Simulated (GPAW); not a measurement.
# CoIr (P-6m2) in GPAW: equation of state

How stiff is CoIr in PBE, and what volume does it want? The cell is scaled to several volumes.

All numbers are computed with GPAW 26.7.0; they aren't measurements. Logs are shortened: lines on timing, memory, paths and dates and some standing lists are left out, and cuts for length are marked. The log counts tension as positive stress, the text compression.

## Step 1: The structure

The structure is hexagonal, space group P-6m2 (No. 187). The conventional cell has a = 2.675 Å, b = 2.675 Å, c = 4.103 Å, α = 90.00°, β = 90.00°, γ = 120.00°. Ir (site symmetry -6m2) is surrounded by 6 Co at 2.57 Å and 6 Ir at 2.67 Å. Co (site symmetry -6m2) is surrounded by 6 Ir at 2.57 Å and 6 Co at 2.67 Å.

The cell comes from a database or a generator and needn't be the stable form of this composition.

## Step 2: Equation of state, PBE, collinear spin, ferromagnetic start

The input, run.py:

```python
from ase import Atoms
from ase.eos import EquationOfState
from ase.io import Trajectory
from ase.units import GPa
from ase.parallel import parprint
from gpaw import GPAW, PW

atoms = Atoms(['Ir', 'Co'],
              cell=[[2.6746398389, 0.0, 0.0],
                    [-1.3373199195, 2.3163060465, 0.0],
                    [0.0, 0.0, 4.102521]],
              scaled_positions=[[0.6666666667, 0.3333333333, 0.5],
                                [0.0, 0.0, 0.0]],
              pbc=True)
atoms.set_initial_magnetic_moments([0.6, 2.0])

traj = Trajectory('eos.traj', 'w')
volumes, energies = [], []
for x in [0.94, 0.96, 0.98, 1.0, 1.02, 1.04, 1.06]:
    a = atoms.copy()
    a.set_cell(atoms.cell * x**(1 / 3), scale_atoms=True)
    calc = GPAW(mode=PW(600),
                xc='PBE',
                kpts={'size': (11, 11, 7), 'gamma': True},
                occupations={'name': 'fermi-dirac', 'width': 0.05},
                nbands=24,
                convergence={'density': 1e-05, 'energy': 1e-05},
                maxiter=150,
                txt=f'eos-{x:.2f}.txt')
    a.calc = calc
    energies.append(a.get_potential_energy(force_consistent=True))
    volumes.append(a.get_volume())
    p = -a.get_stress()[:3].mean() / GPa
    calc.write(f'eos-{x:.2f}.gpw')
    traj.write(a)
    parprint(f'{x:.2f} {volumes[-1]:10.4f} A^3 {energies[-1]:14.6f} eV {p:9.3f} GPa', flush=True)

v0, e0, B = EquationOfState(volumes, energies, eos='birchmurnaghan').fit()
parprint(f'V0 = {v0:.4f} A^3, E0 = {e0:.6f} eV, B0 = {B / GPa:.2f} GPa')
```

Potentials or basis: GPAW PAW data sets (gpaw-data 1.2.1), pw.

The run is started by

```sh
$ OMP_NUM_THREADS=1 mpirun -n 4 gpaw python run.py
```

Log:

```text
__  _  _
 | _ |_)|_||  |
 |__||  | ||/\| - 26.7.0

Input parameters:
  mode=PW(ecut=600.0),
  convergence={'density': 1e-05, 'energy': 1e-05},
  kpts=MonkhorstPack(size=(11, 11, 7), gamma=True),
  maxiter=150,
  nbands=24,
  occupations=Occupations(name='fermi-dirac', width=0.05),
  xc=XC(name='PBE')

Diagonalizing LCAO Hamiltonian
Converting LCAO to pw mode

           Ir

       Co

Atoms  # Å, Bohr magnetons
|   | symbol |        x |        y |        z |    initial magnetic moments |
|---|--------|----------|----------|----------|-----------------------------|
| 0 |     Ir | 1.310020 | 0.756340 | 2.009386 | ( 0.0000,  0.0000,  0.6000) |
| 1 |     Co | 0.000000 | 0.000000 | 0.000000 | ( 0.0000,  0.0000,  2.0000) |

Unit cell  # Å
| periodic |         x |        y |        z |  lengths |     angles |
|----------|-----------|----------|----------|----------|------------|
|      yes |  2.620040 | 0.000000 | 0.000000 | 2.620040 |  90.000000 |
|      yes | -1.310020 | 2.269021 | 0.000000 | 2.620040 |  90.000000 |
|      yes |  0.000000 | 0.000000 | 4.018773 | 4.018773 | 120.000000 |

Number of symmetries: 12
Symmetry operations  # r_c * U_cc + t_c -> r_c
|    | kind |            matrix            |
|----|------|------------------------------|
|  0 |  σ   |  1, 1, 0,  0,-1, 0,  0, 0, 1 |
|  1 |  C2  |  1, 1, 0,  0,-1, 0,  0, 0,-1 |
|  2 |  E   |  1, 0, 0,  0, 1, 0,  0, 0, 1 |
|  3 |  σ   |  1, 0, 0,  0, 1, 0,  0, 0,-1 |
|  4 |  C3  |  0, 1, 0, -1,-1, 0,  0, 0, 1 |
|  5 |  S3  |  0, 1, 0, -1,-1, 0,  0, 0,-1 |
|  6 |  σ   |  0,-1, 0, -1, 0, 0,  0, 0, 1 |
|  7 |  C2  |  0,-1, 0, -1, 0, 0,  0, 0,-1 |
|  8 |  σ   | -1, 0, 0,  1, 1, 0,  0, 0, 1 |
|  9 |  C2  | -1, 0, 0,  1, 1, 0,  0, 0,-1 |
| 10 |  C3  | -1,-1, 0,  1, 0, 0,  0, 0, 1 |
| 11 |  S3  | -1,-1, 0,  1, 0, 0,  0, 0,-1 |

BZ-sampling:
  Number of BZ points: 847
  Number of IBZ points: 64

  Monkhorst-Pack size: [11, 11, 7]
  Monkhorst-Pack shift: [0, 0, 0]

K-points  # in reciprocal-cell coordinates
|     |                                coordinates |     weight |
|-----|--------------------------------------------|------------|
|   0 | (  0.00000000,   0.00000000,   0.00000000) | 0.00118064 |
|   1 | (  0.00000000,   0.00000000,   0.14285714) | 0.00236128 |
|   2 | (  0.00000000,   0.00000000,   0.28571429) | 0.00236128 |
|   3 | (  0.00000000,   0.00000000,   0.42857143) | 0.00236128 |
|   4 | (  0.09090909,   0.00000000,   0.00000000) | 0.00708383 |
|   5 | (  0.09090909,   0.00000000,   0.14285714) | 0.01416765 |
|   6 | (  0.09090909,   0.00000000,   0.28571429) | 0.01416765 |
|   7 | (  0.09090909,   0.00000000,   0.42857143) | 0.01416765 |
|   8 | (  0.18181818,  -0.09090909,   0.00000000) | 0.00708383 |
|   9 | (  0.18181818,  -0.09090909,   0.14285714) | 0.01416765 |
| ... |                                            |            |
|  63 | (  0.45454545,   0.45454545,   0.42857143) | 0.01416765 |

Plane wave coefficients: 807
Cutoff: 600.0 eV

Spin-components: 2 (collinear spins)
Bands:           24
Projectors:      12
Spin-degeneracy: 1
Datatype:        complex128

Parallelization:
  kpt:    4
  domain: 1
  band:   1

Density:
  Valence electrons: 24.0
  Components: 2
  Grid points: [15 15 24]
  Charge: 0.0  # |e|

Potential:
  Grid points: [15 15 24]

species:
  Ir:
    name:    Iridium
    Z:       77.0
    valence: 15
    core:    62
    charge:  0.0  # [|e|]
    compensation charges:
      type: gauss
      rc: 0.40  # [Å]
      lmax: 2
    cutoffs:
      filter: 2.40  # [Å]
      core: 2.36  # [Å]
    projectors
    | kind |    occ | energy [eV] | rcut [Å] |
    |------|--------|-------------|----------|
    |   6s |  2.000 |      -6.307 |    1.296 |
    |   5p |  6.000 |     -54.741 |    1.328 |
    |   6p |  0.000 |      -1.224 |    1.328 |
    |   5d |  7.000 |      -7.169 |    1.286 |
    |    s |        |      20.905 |    1.296 |
    |    d |        |      20.043 |    1.286 |

    Using partial waves for Ir as LCAO basis

  Co:
    name:    Cobalt
    Z:       27.0
    valence: 9
    core:    18
    charge:  0.0  # [|e|]
    compensation charges:
      type: gauss
      rc: 0.32  # [Å]
      lmax: 2
    cutoffs:
      filter: 1.87  # [Å]
      core: 2.55  # [Å]
    projectors
    | kind |    occ | energy [eV] | rcut [Å] |
    |------|--------|-------------|----------|
    |   4s |  2.000 |      -5.469 |    1.005 |
    |   4p |  0.000 |      -1.277 |    1.058 |
    |   3d |  7.000 |      -8.205 |    1.005 |
    |    s |        |      21.742 |    1.005 |
    |    p |        |      25.934 |    1.058 |
    |    d |        |      19.007 |    1.005 |

    Using partial waves for Co as LCAO basis

Reference energy: -522387.559241  # eV

eigensolver:
  PPCG
  Converge bands: occupied
  niter=2

density mixing:
  MSR1-Mixer
  Pratt-step length: 0.05
  Maximum mixing coefficient: 0.75
  Old densities: 10
  SVD Regularization: 0.005
  Good broyden scale: 1.0
  Trust region scale: 1.0
  Backstep threshold: 4.0
  History deletion threshold: 6.0
  Fourier metric: weight=20.0, sigma=0.015

occupation numbers:
  Fermi-Dirac:
    width: 0.0500  # eV

poisson solver:
  ecut: 4800.0  # eV

xc functional:
  name: PBE with 2 nearest neighbor stencil

convergence criteria:
- Maximum integral of absolute [dens]ity change: 1e-05 electrons / valence electron
- Maximum [total energy] change in last 3 cyles: 1e-05 eV / valence electron
- Maximum integral of absolute [eigenst]ate change: 4e-08 eV^2 / valence electron
maximum number of iterations: 150

SCF iterations
|iter     | |      energy | eigst |  dens |  magmom |
|---------|-|-------------|-------|-------|---------|
|iter:   1| |  -17.980404 | +0.24 |       |  +2.6029|
|iter:   2| |  -17.519068 | -2.16 | -0.89 |  +2.5389|
|iter:   3| |  -17.422221 | -3.24 | -1.13 |  +2.4502|
|iter:   4| |  -17.388664 | -2.82 | -1.27 |  +2.2511|
|iter:   5| |  -17.409646 | -3.50 | -1.52 |  +2.1314|
|iter:   6| |  -17.441983 | -3.02 | -1.62 |  +1.9056|
|iter:   7| |  -17.455263 | -3.18 | -1.91 |  +1.6908|
|iter:   8| |  -17.457782 | -3.89 | -2.22 |  +1.5073|
|iter:   9| |  -17.460630 | -4.33 | -2.33 |  +1.3846|
|iter:  10| |  -17.461866 | -4.12 | -2.36 |  +1.3457|
|iter:  11| |  -17.462135 | -4.88 | -2.88 |  +1.3094|
|iter:  12| |  -17.462100 | -6.10 | -3.25 |  +1.3294|
|iter:  13| |  -17.462097c| -7.34 | -4.02 |  +1.3293|
|iter:  14| |  -17.462095c| -8.14c| -4.26 |  +1.3300|
|iter:  15| |  -17.462094c| -7.74c| -4.70 |  +1.3303|
|iter:  16| |  -17.462094c| -8.64c| -5.46c|  +1.3303|

Converged in 16 steps
Energy contributions relative to reference atoms: (reference = -522387.559241)

Energy contributions:
  Kinetic:          28.046164
  Coulomb:         -24.064566
  Zero:             -0.259786
  External:          0.000000
  Xc:              -21.172990
  Entropy:          -0.021828
  Spinorbit:         0.000000
  ----------------------------
  Free energy:     -17.473008
  Extrapolated:    -17.462094

dipole moment: (0.201339, -8.271878, -10.833628)  # |e|*Ang

Total magnetic moment: (0.000000, 0.000000, 1.330289)

Local magnetic moments
|        x |        y |        z |
|----------|----------|----------|
| 0.000000 | 0.000000 | 0.155726 |  # Ir   0
| 0.000000 | 0.000000 | 1.215013 |  # Co   1

Fermi level: 13.961
Eigenvalues  # (at kpt = [0.000, 0.000, 0.000])
| band index |      eig [eV] | occ [0-1] |      eig [eV] | occ [0-1] |
|------------|---------------|-----------|---------------|-----------|
|          0 |       -35.959 |     1.000 |       -35.821 |     1.000 |
|        ... |               |           |               |           |
|          4 |         6.689 |     1.000 |         6.857 |     1.000 |
|          5 |        10.145 |     1.000 |        10.274 |     1.000 |
|          6 |        10.145 |     1.000 |        10.274 |     1.000 |
|          7 |        11.216 |     1.000 |        12.312 |     1.000 |
|          8 |        11.615 |     1.000 |        12.328 |     1.000 |
|          9 |        11.615 |     1.000 |        12.328 |     1.000 |
[... 8 lines left out ...]
|         18 |        35.831 |     0.000 |        36.032 |     0.000 |
|         19 |        35.831 |     0.000 |        36.032 |     0.000 |
|        ... |               |           |               |           |
|         23 |        38.570 |     0.000 |        38.835 |     0.000 |

No gap
No difference between direct/indirect transitions

Stress tensor  # eV/Ang^3
|         x |         y |         z |
|-----------|-----------|-----------|
| -0.139922 | -0.000000 |  0.000000 |
| -0.000000 | -0.139922 |  0.000000 |
|  0.000000 |  0.000000 | -0.165290 |

# Writing to eos-0.94.gpw (mode='')
```

Wall time 1.8 min (4 MPI ranks of Arm Neoverse V2, shared host); peak memory 0.28 GiB.

Results:

- Equilibrium volume: 13.00 Å³/atom
- Bulk modulus at fixed shape and positions: 244 GPa
- Pressure derivative of the bulk modulus: 3.8

Energy against volume, from the lowest point:
```
volume (Å³/atom)  energy (meV/atom)
          11.946              74.15
          12.200              41.16
          12.454              18.55
          12.708               5.05
          12.962               0.00
          13.216               2.68
          13.471              12.31
```

Caveat: the cell was scaled at fixed shape and fractional positions, which overstates the stiffness of a crystal with free parameters, most of all of layers and chains. The run has no spin-orbit coupling, so splittings on Ir are missing.
